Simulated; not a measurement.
# Si: biaxial against axial strain, part 3 of 3

The task, for Si: map the energy over biaxial and axial strain.

DFT r2SCAN, scalar-relativistic, plane waves, PAW.

### Step 19. At p = 0.040, q = -0.080

Input file input.yaml:

```yaml
crystal:
  lattice:
    - [-1.6919915272, 1.6919915272, 1.214703462]
    - [1.6919915272, -1.6919915272, 1.214703462]
    - [1.6919915272, 1.6919915272, -1.214703462]
  atoms:
    - { symbol: Si, position: [0.0, 0.0, 0.0] }
basis:
  ecutwfc: 500
kpoints:
  mp_grid: { grid: [22, 22, 22] }
hamiltonian:
  xc: r2scan
scf:
  occupations: { method: gaussian, width: 0.15 }
output:
  forces: true
  stress: true
  eigenvalues: true
```

Command:

```sh
$ dft run input.yaml --threads 1 --pin off --max-ram 2560MiB --backend cpu --events-out ev --progress --plain --runs-dir out
```

The program printed (excerpt; [...] marks lines left out):

```text
[...]
SCF converged after 6 iterations
Free energy (F): -638.379888 eV
[...]
E sigma→0 (E₀):  -638.377485 eV
Entropy (-TS):   -0.004806 eV (-4.806 meV/atom)
Fermi energy:    11.256942 eV
[...]
--- Forces (eV/Å), atoms counted from 1 ---
  atom   1  Si     0.00000000     0.00000000     0.00000000
[...]
--- Stress (GPa, compression-positive) ---
       -0.198085      -0.000000      -0.000000
       -0.000000      -0.198085       0.000000
       -0.000000       0.000000       9.433508
  P = ⅓ Tr σ = 3.0124 GPa (30.124 kbar)
--- Band table (eV; the first three rows and the last of 834) ---
  k-point 0: bands = ["-4.4713", "19.6644", "20.2695", "20.2695", "23.1383", "28.7070"]
[...]
```

It took 5 s on 1 thread of Intel Xeon 6975P-C (Granite Rapids), shared host; peak memory 0.47 GiB.

### Step 20. At p = 0.040, q = 0.000

Edit input.yaml of step 19 so:

```diff
@@ -2,5 +2,5 @@
   lattice:
-    - [-1.6919915272, 1.6919915272, 1.214703462]
-    - [1.6919915272, -1.6919915272, 1.214703462]
-    - [1.6919915272, 1.6919915272, -1.214703462]
+    - [-1.6919915272, 1.6919915272, 1.32032985]
+    - [1.6919915272, -1.6919915272, 1.32032985]
+    - [1.6919915272, 1.6919915272, -1.32032985]
   atoms:
```

Command:

```sh
$ dft run input.yaml --threads 1 --pin off --max-ram 2560MiB --backend cpu --events-out ev --progress --plain --runs-dir out
```

The program printed (excerpt; [...] marks lines left out):

```text
[...]
SCF converged after 6 iterations
Free energy (F): -638.380294 eV
[...]
E sigma→0 (E₀):  -638.378110 eV
Entropy (-TS):   -0.004366 eV (-4.366 meV/atom)
Fermi energy:    10.126195 eV
[...]
--- Forces (eV/Å), atoms counted from 1 ---
  atom   1  Si    -0.00000000    -0.00000000    -0.00000000
[...]
--- Stress (GPa, compression-positive) ---
       -5.226875      -0.000000      -0.000000
       -0.000000      -5.226875       0.000000
       -0.000000       0.000000      -6.649862
  P = ⅓ Tr σ = -5.7012 GPa (-57.012 kbar)
--- Band table (eV; the first three rows and the last of 834) ---
  k-point 0: bands = ["-4.7781", "19.4873", "19.6241", "19.6241", "23.0034", "24.4696"]
[...]
```

Wall time 5.3 s (1 thread of Intel Xeon 6975P-C (Granite Rapids), shared host); peak memory 0.47 GiB.

### Step 21. At p = 0.040, q = 0.080

Edit input.yaml of step 20 so:

```diff
@@ -2,5 +2,5 @@
   lattice:
-    - [-1.6919915272, 1.6919915272, 1.32032985]
-    - [1.6919915272, -1.6919915272, 1.32032985]
-    - [1.6919915272, 1.6919915272, -1.32032985]
+    - [-1.6919915272, 1.6919915272, 1.425956238]
+    - [1.6919915272, -1.6919915272, 1.425956238]
+    - [1.6919915272, 1.6919915272, -1.425956238]
   atoms:
```

Command:

```sh
$ dft run input.yaml --threads 1 --pin off --max-ram 2560MiB --backend cpu --events-out ev --progress --plain --runs-dir out
```

The program printed (excerpt; [...] marks lines left out):

```text
[...]
SCF converged after 6 iterations
Free energy (F): -638.301479 eV
[...]
E sigma→0 (E₀):  -638.299046 eV
Entropy (-TS):   -0.004866 eV (-4.866 meV/atom)
Fermi energy:    9.095602 eV
[...]
--- Forces (eV/Å), atoms counted from 1 ---
  atom   1  Si    -0.00000000     0.00000000     0.00000000
[...]
--- Stress (GPa, compression-positive) ---
       -8.807830      -0.000000      -0.000000
       -0.000000      -8.807830       0.000000
       -0.000000       0.000000     -12.765445
  P = ⅓ Tr σ = -10.1270 GPa (-101.270 kbar)
--- Band table (eV; the first three rows and the last of 834) ---
  k-point 0: bands = ["-5.0508", "18.7651", "18.7651", "19.3472", "21.2302", "22.8846"]
[...]
```

It took 5.4 s on 1 thread of Intel Xeon 6975P-C (Granite Rapids), shared host; peak memory 0.5 GiB.

### Step 22. At p = 0.080, q = -0.040

Edit input.yaml of step 21 so:

```diff
@@ -2,5 +2,5 @@
   lattice:
-    - [-1.6919915272, 1.6919915272, 1.425956238]
-    - [1.6919915272, -1.6919915272, 1.425956238]
-    - [1.6919915272, 1.6919915272, -1.425956238]
+    - [-1.7570681244, 1.7570681244, 1.267516656]
+    - [1.7570681244, -1.7570681244, 1.267516656]
+    - [1.7570681244, 1.7570681244, -1.267516656]
   atoms:
```

Command:

```sh
$ dft run input.yaml --threads 1 --pin off --max-ram 2560MiB --backend cpu --events-out ev --progress --plain --runs-dir out
```

The program printed (excerpt; [...] marks lines left out):

```text
[...]
SCF converged after 6 iterations
Free energy (F): -638.358107 eV
[...]
E sigma→0 (E₀):  -638.355661 eV
Entropy (-TS):   -0.004893 eV (-4.893 meV/atom)
Fermi energy:    9.644388 eV
[...]
--- Forces (eV/Å), atoms counted from 1 ---
  atom   1  Si     0.00000000     0.00000000     0.00000000
[...]
--- Stress (GPa, compression-positive) ---
       -7.210467      -0.000000      -0.000000
       -0.000000      -7.210467       0.000000
       -0.000000       0.000000      -4.394357
  P = ⅓ Tr σ = -6.2718 GPa (-62.718 kbar)
--- Band table (eV; the first three rows and the last of 834) ---
  k-point 0: bands = ["-4.9480", "17.7581", "17.7581", "17.9926", "21.1655", "24.8006"]
[...]
```

It took 5.5 s on 1 thread of Intel Xeon 6975P-C (Granite Rapids), shared host; peak memory 0.5 GiB.

### Step 23. p = 0.080, q = 0.040

Input file input.yaml:

```yaml
crystal:
  lattice:
    - [-1.7570681244, 1.7570681244, 1.373143044]
    - [1.7570681244, -1.7570681244, 1.373143044]
    - [1.7570681244, 1.7570681244, -1.373143044]
  atoms:
    - { symbol: Si, position: [0.0, 0.0, 0.0] }
basis:
  ecutwfc: 500
kpoints:
  mp_grid: { grid: [22, 22, 22] }
hamiltonian:
  xc: r2scan
scf:
  occupations: { method: gaussian, width: 0.15 }
output:
  forces: true
  stress: true
  eigenvalues: true
  write_density: true
  write_potential: true
  elf: true
  volumetric_format: npy
```

Command:

```sh
$ dft run input.yaml --threads 1 --pin off --max-ram 2560MiB --backend cpu --events-out ev --progress --plain --runs-dir out
```

The program printed (excerpt; [...] marks lines left out):

```text
Warning: RAYON_NUM_THREADS=1 ignored (pool sized by the plan → 1); use --threads N
[...]
Pseudopotentials: kind: paw
Pseudopotential: Si, paw, valence charge 4, recommended cutoff 500 eV (meta_gga), Si.paw
Functional definition: r2SCAN
[...]
Crystal: 1 atoms, lattice volume = 16.957 Å³
Basis set: ecut = 500 eV, 433 PW (Γ), exchange–correlation on 96×96×96 points (64 copies of the dense FFT grid, shifted against one another)
[...]
Entropy (-TS):   -0.004245 eV (-4.245 meV/atom)
Fermi energy:    8.629846 eV
[...]
--- Forces (eV/Å), atoms counted from 1 ---
  atom   1  Si     0.00000000     0.00000000     0.00000000
[...]
--- Stress (GPa, compression-positive) ---
      -10.325732      -0.000000      -0.000000
       -0.000000     -10.325732       0.000000
       -0.000000       0.000000     -12.982894
  P = ⅓ Tr σ = -11.2115 GPa (-112.115 kbar)
--- Band table (eV; the first three rows and the last of 834) ---
  k-point 0: bands = ["-5.2001", "17.1162", "17.1162", "17.8360", "21.0766", "21.1676"]
[...]
```

It took 8.3 s on 1 thread of Intel Xeon 6975P-C (Granite Rapids), shared host; peak memory 0.5 GiB.

The maps below are laid out on this run's own conventional cell (a, b, c = 3.514, 3.514, 2.746 Å).

Density in a lattice plane of the grid's cell (edges 3.51 and 2.75 Å, at 0.000 of the third edge), which holds Si.

Ten even steps from '0' (0.02 e/Å³) to '9' (0.36 e/Å³):
```
113689875432223457898631
346899865432223456899864
778999764332223346799987
999998654322222345689999
999987543322222334578999
888765543322222334556788
777655433222222233455677
776654433222222233445667
777655433222222233455677
888765543322222334556788
999987543322222334578999
999998654322222345689999
778999764332223346799987
346899865432223456899864
113689875432223457898631
002589875432223457898520
```
Columns run along the first of these edges and rows up along the second, over one cell in 24 and 16 even steps from the bottom left corner. Atoms in the plane (fractional): Si at (0.00, 0.00).

ELF in the same plane.

Values, 10 rows by 12 columns:
```
0.51 0.44 0.58 0.67 0.50 0.22 0.12 0.22 0.50 0.67 0.58 0.44
0.48 0.55 0.67 0.63 0.42 0.20 0.12 0.20 0.42 0.63 0.67 0.55
0.66 0.67 0.66 0.52 0.32 0.17 0.12 0.17 0.32 0.52 0.66 0.67
0.61 0.59 0.51 0.38 0.24 0.15 0.12 0.15 0.24 0.38 0.51 0.59
0.52 0.49 0.42 0.31 0.21 0.14 0.12 0.14 0.21 0.31 0.42 0.49
0.61 0.59 0.51 0.38 0.24 0.15 0.12 0.15 0.24 0.38 0.51 0.59
0.66 0.67 0.66 0.52 0.32 0.17 0.12 0.17 0.32 0.52 0.66 0.67
0.48 0.55 0.67 0.63 0.42 0.20 0.12 0.20 0.42 0.63 0.67 0.55
0.51 0.44 0.58 0.67 0.50 0.22 0.12 0.22 0.50 0.67 0.58 0.44
0.83 0.50 0.52 0.66 0.52 0.23 0.12 0.23 0.52 0.66 0.52 0.50
```
Columns run along the first of these edges and rows up along the second, over one cell in 12 and 10 even steps from the bottom left corner. Atoms in the plane (fractional): Si at (0.00, 0.00).

Both are smooth fields of the valence electrons: close to the nuclei they are not physical.

Outside the cores ELF peaks at 0.76 on the Si–Si line, 0.9 Å from Si; 0.76 in the shell around Si, 0.9 Å from Si.

### Step 24. At p = -0.040, q = -0.040

Input file input.yaml:

```yaml
crystal:
  lattice:
    - [-1.5618383328, 1.5618383328, 1.267516656]
    - [1.5618383328, -1.5618383328, 1.267516656]
    - [1.5618383328, 1.5618383328, -1.267516656]
  atoms:
    - { symbol: Si, position: [0.0, 0.0, 0.0] }
basis:
  ecutwfc: 500
kpoints:
  mp_grid: { grid: [22, 22, 22] }
hamiltonian:
  xc: r2scan
scf:
  occupations: { method: gaussian, width: 0.15 }
output:
  forces: true
  stress: true
  eigenvalues: true
```

Command:

```sh
$ dft run input.yaml --threads 1 --pin off --max-ram 2560MiB --backend cpu --events-out ev --progress --plain --runs-dir out
```

The program printed (excerpt; [...] marks lines left out):

```text
[...]
SCF converged after 6 iterations
Free energy (F): -638.328794 eV
[...]
E sigma→0 (E₀):  -638.326986 eV
Entropy (-TS):   -0.003616 eV (-3.616 meV/atom)
Fermi energy:    13.018861 eV
[...]
--- Forces (eV/Å), atoms counted from 1 ---
  atom   1  Si     0.00000000     0.00000000    -0.00000000
[...]
--- Stress (GPa, compression-positive) ---
       16.306028       0.000000       0.000000
        0.000000      16.306028       0.000000
        0.000000      -0.000000      14.825159
  P = ⅓ Tr σ = 15.8124 GPa (158.124 kbar)
--- Band table (eV; the first three rows and the last of 834) ---
  k-point 0: bands = ["-3.8961", "23.3859", "25.3254", "25.3254", "27.4493", "29.9858"]
[...]
```

Wall time 5 s (1 thread of Intel Xeon 6975P-C (Granite Rapids), shared host); peak memory 0.45 GiB.

### Step 25. p = -0.040, q = 0.040

Edit input.yaml of step 24 so:

```diff
@@ -2,5 +2,5 @@
   lattice:
-    - [-1.5618383328, 1.5618383328, 1.267516656]
-    - [1.5618383328, -1.5618383328, 1.267516656]
-    - [1.5618383328, 1.5618383328, -1.267516656]
+    - [-1.5618383328, 1.5618383328, 1.373143044]
+    - [1.5618383328, -1.5618383328, 1.373143044]
+    - [1.5618383328, 1.5618383328, -1.373143044]
   atoms:
```

Command:

```sh
$ dft run input.yaml --threads 1 --pin off --max-ram 2560MiB --backend cpu --events-out ev --progress --plain --runs-dir out
```

The program printed (excerpt; [...] marks lines left out):

```text
Warning: RAYON_NUM_THREADS=1 ignored (pool sized by the plan → 1); use --threads N
[...]
Pseudopotentials: kind: paw
Pseudopotential: Si, paw, valence charge 4, recommended cutoff 500 eV (meta_gga), Si.paw
Functional definition: r2SCAN
[...]
Crystal: 1 atoms, lattice volume = 13.398 Å³
Basis set: ecut = 500 eV, 349 PW (Γ), exchange–correlation on 80×80×80 points (64 copies of the dense FFT grid, shifted against one another)
[...]
Entropy (-TS):   -0.004005 eV (-4.005 meV/atom)
Fermi energy:    11.785700 eV
[...]
--- Forces (eV/Å), atoms counted from 1 ---
  atom   1  Si     0.00000000     0.00000000     0.00000000
[...]
--- Stress (GPa, compression-positive) ---
        7.141135      -0.000000      -0.000000
       -0.000000       7.141135       0.000000
       -0.000000       0.000000      -0.373235
  P = ⅓ Tr σ = 4.6363 GPa (46.363 kbar)
--- Band table (eV; the first three rows and the last of 834) ---
  k-point 0: bands = ["-4.2660", "23.2288", "24.2810", "24.2810", "26.5232", "26.9163"]
[...]
```

It took 4.7 s on 1 thread of Intel Xeon 6975P-C (Granite Rapids), shared host; peak memory 0.46 GiB.

### Step 26. At p = 0.040, q = -0.040

Edit input.yaml of step 25 so:

```diff
@@ -2,5 +2,5 @@
   lattice:
-    - [-1.5618383328, 1.5618383328, 1.373143044]
-    - [1.5618383328, -1.5618383328, 1.373143044]
-    - [1.5618383328, 1.5618383328, -1.373143044]
+    - [-1.6919915272, 1.6919915272, 1.267516656]
+    - [1.6919915272, -1.6919915272, 1.267516656]
+    - [1.6919915272, 1.6919915272, -1.267516656]
   atoms:
```

Command:

```sh
$ dft run input.yaml --threads 1 --pin off --max-ram 2560MiB --backend cpu --events-out ev --progress --plain --runs-dir out
```

The program printed (excerpt; [...] marks lines left out):

```text
[...]
SCF converged after 6 iterations
Free energy (F): -638.395492 eV
[...]
E sigma→0 (E₀):  -638.393179 eV
Entropy (-TS):   -0.004626 eV (-4.626 meV/atom)
Fermi energy:    10.688538 eV
[...]
--- Forces (eV/Å), atoms counted from 1 ---
  atom   1  Si     0.00000000    -0.00000000    -0.00000000
[...]
--- Stress (GPa, compression-positive) ---
       -3.057347      -0.000000      -0.000000
       -0.000000      -3.057347       0.000000
       -0.000000       0.000000      -0.465075
  P = ⅓ Tr σ = -2.1933 GPa (-21.933 kbar)
--- Band table (eV; the first three rows and the last of 834) ---
  k-point 0: bands = ["-4.6302", "19.5709", "19.9708", "19.9708", "23.0657", "26.4400"]
[...]
```

Run time: 5.3 s. Hardware: 1 thread of Intel Xeon 6975P-C (Granite Rapids), shared host; peak memory 0.47 GiB.

### Step 27. Point p = 0.040, q = 0.040

Edit input.yaml of step 26 so:

```diff
@@ -2,5 +2,5 @@
   lattice:
-    - [-1.6919915272, 1.6919915272, 1.267516656]
-    - [1.6919915272, -1.6919915272, 1.267516656]
-    - [1.6919915272, 1.6919915272, -1.267516656]
+    - [-1.6919915272, 1.6919915272, 1.373143044]
+    - [1.6919915272, -1.6919915272, 1.373143044]
+    - [1.6919915272, 1.6919915272, -1.373143044]
   atoms:
```

Command:

```sh
$ dft run input.yaml --threads 1 --pin off --max-ram 2560MiB --backend cpu --events-out ev --progress --plain --runs-dir out
```

The program printed (excerpt; [...] marks lines left out):

```text
[...]
SCF converged after 6 iterations
Free energy (F): -638.347452 eV
[...]
E sigma→0 (E₀):  -638.345253 eV
Entropy (-TS):   -0.004398 eV (-4.398 meV/atom)
Fermi energy:    9.594694 eV
[...]
--- Forces (eV/Å), atoms counted from 1 ---
  atom   1  Si    -0.00000000    -0.00000000     0.00000000
[...]
--- Stress (GPa, compression-positive) ---
       -6.960889      -0.000000      -0.000000
       -0.000000      -6.960889       0.000000
       -0.000000       0.000000     -10.879701
  P = ⅓ Tr σ = -8.2672 GPa (-82.672 kbar)
--- Band table (eV; the first three rows and the last of 834) ---
  k-point 0: bands = ["-4.9181", "19.2229", "19.2229", "19.4132", "22.7457", "22.9434"]
[...]
```

Run time: 5.5 s. Hardware: 1 thread of Intel Xeon 6975P-C (Granite Rapids), shared host; peak memory 0.51 GiB.

### Step 28. All points together

Energy above the undisturbed cell in meV/atom; points alike by symmetry are filled in, and a dash was not computed:

```
 p \ q  -0.080  -0.040  0.000  0.040  0.080
-0.080   333.2   229.3  163.6  123.5   97.5
-0.040   135.9    69.7   39.1   30.3   38.3
 0.000    42.7     5.7    0.0   16.3   43.8
 0.040    18.6     3.0   18.2   51.1   97.0
 0.080    36.1    40.4   70.8  119.3  176.6
```

Pressure in GPa:

```csv
p \ q,-0.080,-0.040,0.000,0.040,0.080
-0.080,43.9,33.0,24.4,17.5,11.8
-0.040,24.2,15.8,9.5,4.6,0.9
0.000,11.4,4.6,-0.1,-3.6,-6.1
0.040,3.0,-2.2,-5.7,-8.3,-10.1
0.080,-2.0,-6.3,-9.2,-11.2,-12.6
```

### Step 29. What came out

The summary covers parts 1 to 3.

| quantity | value |
| --- | --- |
| highest point | 333.2 meV/atom at (p, q) = (-0.080, -0.080) |
| lowest point away from the origin | 3.0 meV/atom at (0.040, -0.040) |

What this shows: No computed point lies below the origin. At |p| = |q| = 0.080, points where p and q have the same sign cost 254.9 meV/atom on average, those of opposite sign 66.8: stretching in the plane is cheaper with a contraction along z.
